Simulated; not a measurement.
# CH4BFN2: single points with varied inputs, part 2 of 2

Gaussian basis; the settings change from run to run.

**6. wB97/def2-SVP**

Options: atoms shaken by 0.08 Å.

in.yaml reads:

```yaml
crystal:
  periodic: [false, false, false]
  atoms:
    - {symbol: N, position_ang: [-0.503593, 0.225773, 1.228078]}
    - {symbol: C, position_ang: [0.462348, 0.283623, 0.190050]}
    - {symbol: F, position_ang: [1.477947, 0.856175, 0.282258]}
    - {symbol: B, position_ang: [0.342430, -1.019409, -0.954519]}
    - {symbol: N, position_ang: [-0.300516, -0.078225, -1.346510]}
    - {symbol: H, position_ang: [-0.660919, 1.395996, 1.463991]}
    - {symbol: H, position_ang: [-0.145354, -0.241864, 1.924096]}
    - {symbol: H, position_ang: [0.463400, -2.134561, -1.121295]}
    - {symbol: H, position_ang: [-0.545868, 0.925440, -1.789766]}
basis:
  gaussian: {orbitals: def2-SVP}
hamiltonian: {xc: {name: wB97}}
```

The run is started by

```console
dft run in.yaml --threads 2 --pin off --events-out ev --progress --plain --max-ram 4352MiB
```

The program printed, cut to the lines that bear on the results:

```text
Functional definition: wB97
  name "wB97"
  cite "Chai & Head-Gordon, J. Chem. Phys. 128, 084106 (2008) doi:10.1063/1.2834918"
  cite "Becke, J. Chem. Phys. 107, 8554 (1997) doi:10.1063/1.475007"
[...]
  # The coefficients of nought are those of the uniform gas.
[...]
      + integral(e_c_pw_opposite_spin*poly(b97_u_opposite, 1, cos1, cos2, cos3, cos4))
1036 factors; their error is unknown
298 factors; integrals over basis functions are off by at most 2.1e-5 eV
[...]
mean field -7462.61831850 eV, -274.2461648606 hartree, gradient 6.7e-5 eV, S^2 0.000000; 0 other end points of the search recorded, 0 dependent functions left out
reference -7462.61831010 eV, -274.2461645517 hartree; 19, 19 occupied and 71, 71 virtual orbitals, 1036 factors
Total energy: -7462.61831010 eV, -274.2461645517 hartree
```

Run time: 3.3 s. Hardware: 2 threads of Arm Neoverse V1, shared host.

**7. PBE/def2-SVP**

Set apart from the defaults: charge +1, multiplicity 2, atoms shaken by 0.08 Å, D3(BJ) dispersion.

in.yaml reads:

```yaml
crystal:
  periodic: [false, false, false]
  atoms:
    - {symbol: N, position_ang: [-0.733704, 0.294017, 1.099318]}
    - {symbol: C, position_ang: [0.357687, -0.011644, 0.261910]}
    - {symbol: F, position_ang: [1.500254, 0.798556, 0.298096]}
    - {symbol: B, position_ang: [0.257293, -1.342220, -0.850987]}
    - {symbol: N, position_ang: [-0.291251, 0.058384, -1.202719]}
    - {symbol: H, position_ang: [-0.810980, 1.262082, 1.501862]}
    - {symbol: H, position_ang: [-0.224804, -0.180204, 2.078794]}
    - {symbol: H, position_ang: [0.445064, -2.219974, -1.135783]}
    - {symbol: H, position_ang: [-0.568553, 0.736921, -1.759325]}
basis:
  gaussian: {orbitals: def2-SVP}
total_charge: 1
magnetization: {spin_polarized: true, initial_magnetization: 1}
hamiltonian: {xc: {name: PBE}, dispersion: d3bj}
```

The command is unchanged.

The program printed:

```text
Functional definition: PBE
  name "PBE"
  cite "Perdew, Burke & Ernzerhof, Phys. Rev. Lett. 77, 3865 (1996) doi:10.1103/PhysRevLett.77.3865"
  parent pbe
  parameter kappa = 0.804
  parameter beta = 0.06672455060314922
  exchange = pbe_x(kappa = kappa, mu = beta*pi^2/3)
  correlation = pbe_c(beta = beta)
1036 factors; their error is unknown
mean field evaluation 1: about -7431.3038 eV, gradient 6.3e1 eV
mean field evaluation 2: about -7349.5041 eV, gradient 1.3e2 eV
mean field evaluation 4: about -7444.2069 eV, gradient 2.9e1 eV
mean field evaluation 8: about -7447.6859 eV, gradient 1.9e0 eV
mean field evaluation 16: about -7447.6343 eV, gradient 1.6e-2 eV
mean field evaluation 32: about -7447.6343 eV, gradient 5.7e-6 eV
mean field -7447.63431592 eV, -273.6955129222 hartree, gradient 5.7e-6 eV, S^2 0.756651; 5 other end points of the search recorded, 0 dependent functions left out
reference -7447.63434716 eV, -273.6955140704 hartree; 19, 18 occupied and 71, 72 virtual orbitals, 1036 factors
Total energy: -7447.77901734 eV, -273.7008306012 hartree
```

Run time: 4.3 s. Hardware: 2 threads of Arm Neoverse V1, shared host.

⟨S²⟩ 0.757.

**8. wPBEh/6-31G***

Set apart from the defaults: high accuracy.

in.yaml reads:

```yaml
crystal:
  periodic: [false, false, false]
  atoms:
    - {symbol: N, position_ang: [-0.576130, 0.299234, 1.221242]}
    - {symbol: C, position_ang: [0.281224, 0.087261, 0.127668]}
    - {symbol: F, position_ang: [1.458049, 0.843929, 0.243215]}
    - {symbol: B, position_ang: [0.267718, -1.102899, -0.859964]}
    - {symbol: N, position_ang: [-0.237835, 0.108357, -1.192813]}
    - {symbol: H, position_ang: [-0.678552, 1.287775, 1.425663]}
    - {symbol: H, position_ang: [-0.218720, -0.157938, 2.049039]}
    - {symbol: H, position_ang: [0.477926, -2.199896, -1.245780]}
    - {symbol: H, position_ang: [-0.685179, 0.787875, -1.785371]}
basis:
  gaussian: {orbitals: "6-31G*"}
hamiltonian: {xc: {name: wPBEh}}
accuracy: high
output: {forces: true}
```

Same command.

The program printed, cut to the lines that bear on the results:

```text
Functional definition: wPBEh
  name "wPBEh"
  cite "Heyd, Scuseria & Ernzerhof, J. Chem. Phys. 118, 8207 (2003) doi:10.1063/1.1564060"
  cite "Krukau, Vydrov, Izmaylov & Scuseria, J. Chem. Phys. 125, 224106 (2006) doi:10.1063/1.2404663"
  cite "Heyd & Scuseria, J. Chem. Phys. 120, 7274 (2004) doi:10.1063/1.1668634"
  cite "Ernzerhof & Perdew, J. Chem. Phys. 109, 3313 (1998) doi:10.1063/1.476928"
  cite "Perdew, Burke & Ernzerhof, Phys. Rev. Lett. 77, 3865 (1996) doi:10.1103/PhysRevLett.77.3865"
  parent pbe
[...]
1917 factors; integrals over basis functions are off by at most 3.0e-9 eV
91 factors; integrals over basis functions are off by at most 1.4e-9 eV
[...]
mean field -7466.76961561 eV, -274.3987222155 hartree, gradient 8.0e-8 eV, S^2 0.000000; 0 other end points of the search recorded, 0 dependent functions left out
[...]
reference -7466.76961799 eV, -274.3987223029 hartree; 19, 19 occupied and 64, 64 virtual orbitals, 1917 factors
Total energy: -7466.76961799 eV, -274.3987223029 hartree
Atom 0 at    -0.576130     0.299234     1.221242 Å, force    -0.285238    -0.146852    -0.073545 eV/Å
Atom 1 at     0.281224     0.087261     0.127668 Å, force     0.246942     0.163925     0.117820 eV/Å
Atom 2 at     1.458049     0.843929     0.243215 Å, force     0.021405    -0.002776     0.014820 eV/Å
Atom 3 at     0.267718    -1.102899    -0.859964 Å, force     0.046279    -0.162830     0.046121 eV/Å
Atom 4 at    -0.237835     0.108357    -1.192813 Å, force    -0.110784     0.003574    -0.128841 eV/Å
Atom 5 at    -0.678552     1.287775     1.425663 Å, force     0.059041     0.122492     0.036742 eV/Å
Atom 6 at    -0.218720    -0.157938     2.049039 Å, force     0.076736    -0.017878     0.110059 eV/Å
Atom 7 at     0.477926    -2.199896    -1.245780 Å, force     0.014462    -0.091389    -0.041668 eV/Å
Atom 8 at    -0.685179     0.787875    -1.785371 Å, force    -0.068842     0.131733    -0.081508 eV/Å
Dipole moment:    -0.213721     0.137608    -0.031399 e Å
```

Wall time 5.5 s (2 threads of Arm Neoverse V1, shared host).

Largest force 0.329 eV/Å, dipole 1.23 D.

**9. wB97/def2-TZVPP**

Options: a point charge of 1.00 e beside it.

in.yaml, as its differences from that of step 8:

```diff
@@ -13,5 +13,4 @@
 basis:
-  gaussian: {orbitals: "6-31G*"}
-hamiltonian: {xc: {name: wPBEh}}
-accuracy: high
+  gaussian: {orbitals: def2-TZVPP, point_charges: [{charge: 1.00, position_ang: [4.711, 0.565, 0.286]}]}
+hamiltonian: {xc: {name: wB97}}
 output: {forces: true}
```

Launched as before.

The program printed, cut to the lines that bear on the results:

```text
Functional definition: wB97
  name "wB97"
  cite "Chai & Head-Gordon, J. Chem. Phys. 128, 084106 (2008) doi:10.1063/1.2834918"
  cite "Becke, J. Chem. Phys. 107, 8554 (1997) doi:10.1063/1.475007"
[...]
  # The coefficients of nought are those of the uniform gas.
[...]
      + integral(e_c_pw_opposite_spin*poly(b97_u_opposite, 1, cos1, cos2, cos3, cos4))
1051 factors; their error is unknown
333 factors; integrals over basis functions are off by at most 2.3e-5 eV
[...]
mean field -7477.03564877 eV, -274.7759919755 hartree, gradient 7.0e-5 eV, S^2 0.000000; 0 other end points of the search recorded, 0 dependent functions left out
[...]
reference -7477.03563861 eV, -274.7759916022 hartree; 19, 19 occupied and 192, 192 virtual orbitals, 1051 factors
Total energy: -7477.03563861 eV, -274.7759916022 hartree
Atom 0 at    -0.576130     0.299234     1.221242 Å, force     0.316427     0.214044     0.197384 eV/Å
Atom 1 at     0.281224     0.087261     0.127668 Å, force    -1.225101    -0.870000    -0.321271 eV/Å
Atom 2 at     1.458049     0.843929     0.243215 Å, force     1.393433     0.659212     0.114446 eV/Å
Atom 3 at     0.267718    -1.102899    -0.859964 Å, force    -0.039696    -0.177909     0.004798 eV/Å
Atom 4 at    -0.237835     0.108357    -1.192813 Å, force     0.190715     0.284619    -0.068024 eV/Å
Atom 5 at    -0.678552     1.287775     1.425663 Å, force    -0.141995    -0.051081    -0.014269 eV/Å
Atom 6 at    -0.218720    -0.157938     2.049039 Å, force    -0.135200    -0.032163     0.010532 eV/Å
Atom 7 at     0.477926    -2.199896    -1.245780 Å, force     0.041979    -0.008369     0.017211 eV/Å
Atom 8 at    -0.685179     0.787875    -1.785371 Å, force    -0.092705    -0.055272     0.065500 eV/Å
Dipole moment:    -0.487711     0.024244    -0.089511 e Å
```

It took 7.5 s on 2 threads of Arm Neoverse V1, shared host.

Largest force 1.546 eV/Å, dipole 2.38 D.

**10. PBE/6-31G***

Options: D3(BJ) with three-body dispersion, relativity set to none, high accuracy.

in.yaml, as its differences from that of step 9:

```diff
@@ -13,4 +13,5 @@
 basis:
-  gaussian: {orbitals: def2-TZVPP, point_charges: [{charge: 1.00, position_ang: [4.711, 0.565, 0.286]}]}
-hamiltonian: {xc: {name: wB97}}
+  gaussian: {orbitals: "6-31G*"}
+hamiltonian: {xc: {name: PBE}, dispersion: d3bjatm, pseudopotentials: {relativity: none}}
+accuracy: high
 output: {forces: true}
```

Launched as before.

The program printed, cut to the lines that bear on the results:

```text
Functional definition: PBE
  name "PBE"
  cite "Perdew, Burke & Ernzerhof, Phys. Rev. Lett. 77, 3865 (1996) doi:10.1103/PhysRevLett.77.3865"
  parent pbe
[...]
1917 factors; integrals over basis functions are off by at most 3.0e-9 eV
[...]
mean field -7465.64409581 eV, -274.3573601258 hartree, gradient 2.5e-8 eV, S^2 0.000000; 0 other end points of the search recorded, 0 dependent functions left out
[...]
reference -7465.64409812 eV, -274.3573602106 hartree; 19, 19 occupied and 64, 64 virtual orbitals, 1917 factors
Total energy: -7465.78968125 eV, -274.3627102920 hartree
Atom 0 at    -0.576130     0.299234     1.221242 Å, force    -0.693282    -0.357928    -0.187323 eV/Å
Atom 1 at     0.281224     0.087261     0.127668 Å, force     0.188078     0.020202     0.441492 eV/Å
Atom 2 at     1.458049     0.843929     0.243215 Å, force     0.600530     0.337941     0.030427 eV/Å
Atom 3 at     0.267718    -1.102899    -0.859964 Å, force     0.182101    -0.631661     0.092717 eV/Å
Atom 4 at    -0.237835     0.108357    -1.192813 Å, force    -0.296146     0.117276    -0.464386 eV/Å
Atom 5 at    -0.678552     1.287775     1.425663 Å, force     0.022826     0.533199     0.134012 eV/Å
Atom 6 at    -0.218720    -0.157938     2.049039 Å, force     0.216145    -0.197817     0.444286 eV/Å
Atom 7 at     0.477926    -2.199896    -1.245780 Å, force     0.048703    -0.264415    -0.124830 eV/Å
Atom 8 at    -0.685179     0.787875    -1.785371 Å, force    -0.268953     0.443203    -0.366394 eV/Å
Dipole moment:    -0.204445     0.173173    -0.023201 e Å
```

It took 4 s on 2 threads of Arm Neoverse V1, shared host.

Largest force 0.802 eV/Å, dipole 1.29 D.

**11. All runs side by side**

```tsv
level	charge	multiplicity	geometry	functions	energy (eV)	time
BLYP/def2-mTZVPP	0	1	relaxed	130	-7475.857	1.9 s
B2PLYP/aug-cc-pVTZ	1	2	shaken	322	-7461.944	2.3 min
B2GP-PLYP/cc-pVTZ	0	1	scaled	206	-7461.107	15 s
r2SCAN/def2-SVP	0	1	relaxed	90	-7465.013	1.1 s
wB97/def2-SVP	0	1	shaken	90	-7462.618	3.3 s
PBE/def2-SVP	1	2	shaken	90	-7447.779	4.3 s
wPBEh/6-31G*	0	1	relaxed	83	-7466.770	5.5 s
wB97/def2-TZVPP	0	1	relaxed, point charge	211	-7477.036	7.5 s
PBE/6-31G*	0	1	relaxed	83	-7465.790	4 s
```

**12. Outcome**

What follows sums up all 2 parts.

| quantity | value |
| --- | --- |
| runs | 9 |
| quickest | r2SCAN/def2-SVP, 1.1 s |
| slowest | B2PLYP/aug-cc-pVTZ, 2.3 min |
| spread of total energies, same state and geometry | 10.8 eV |
| dipole, same state and geometry | 1.23 to 1.35 D |

**Reading.** B2PLYP/aug-cc-pVTZ took 121 times as long as r2SCAN/def2-SVP. The jobs differ in tasks and options as well as level. Total energies at one charge and spin differ by 11 eV between levels, so only differences within one level mean anything. At the PBE0-D4/def2-TZVP geometry and in the same state, runs without warnings or point charges leave forces up to 1.34 eV/Å (BLYP/def2-mTZVPP), against 5.2 eV/Å where the atoms were moved. At that geometry and state the dipole changes by 10 % between the lowest and highest value.
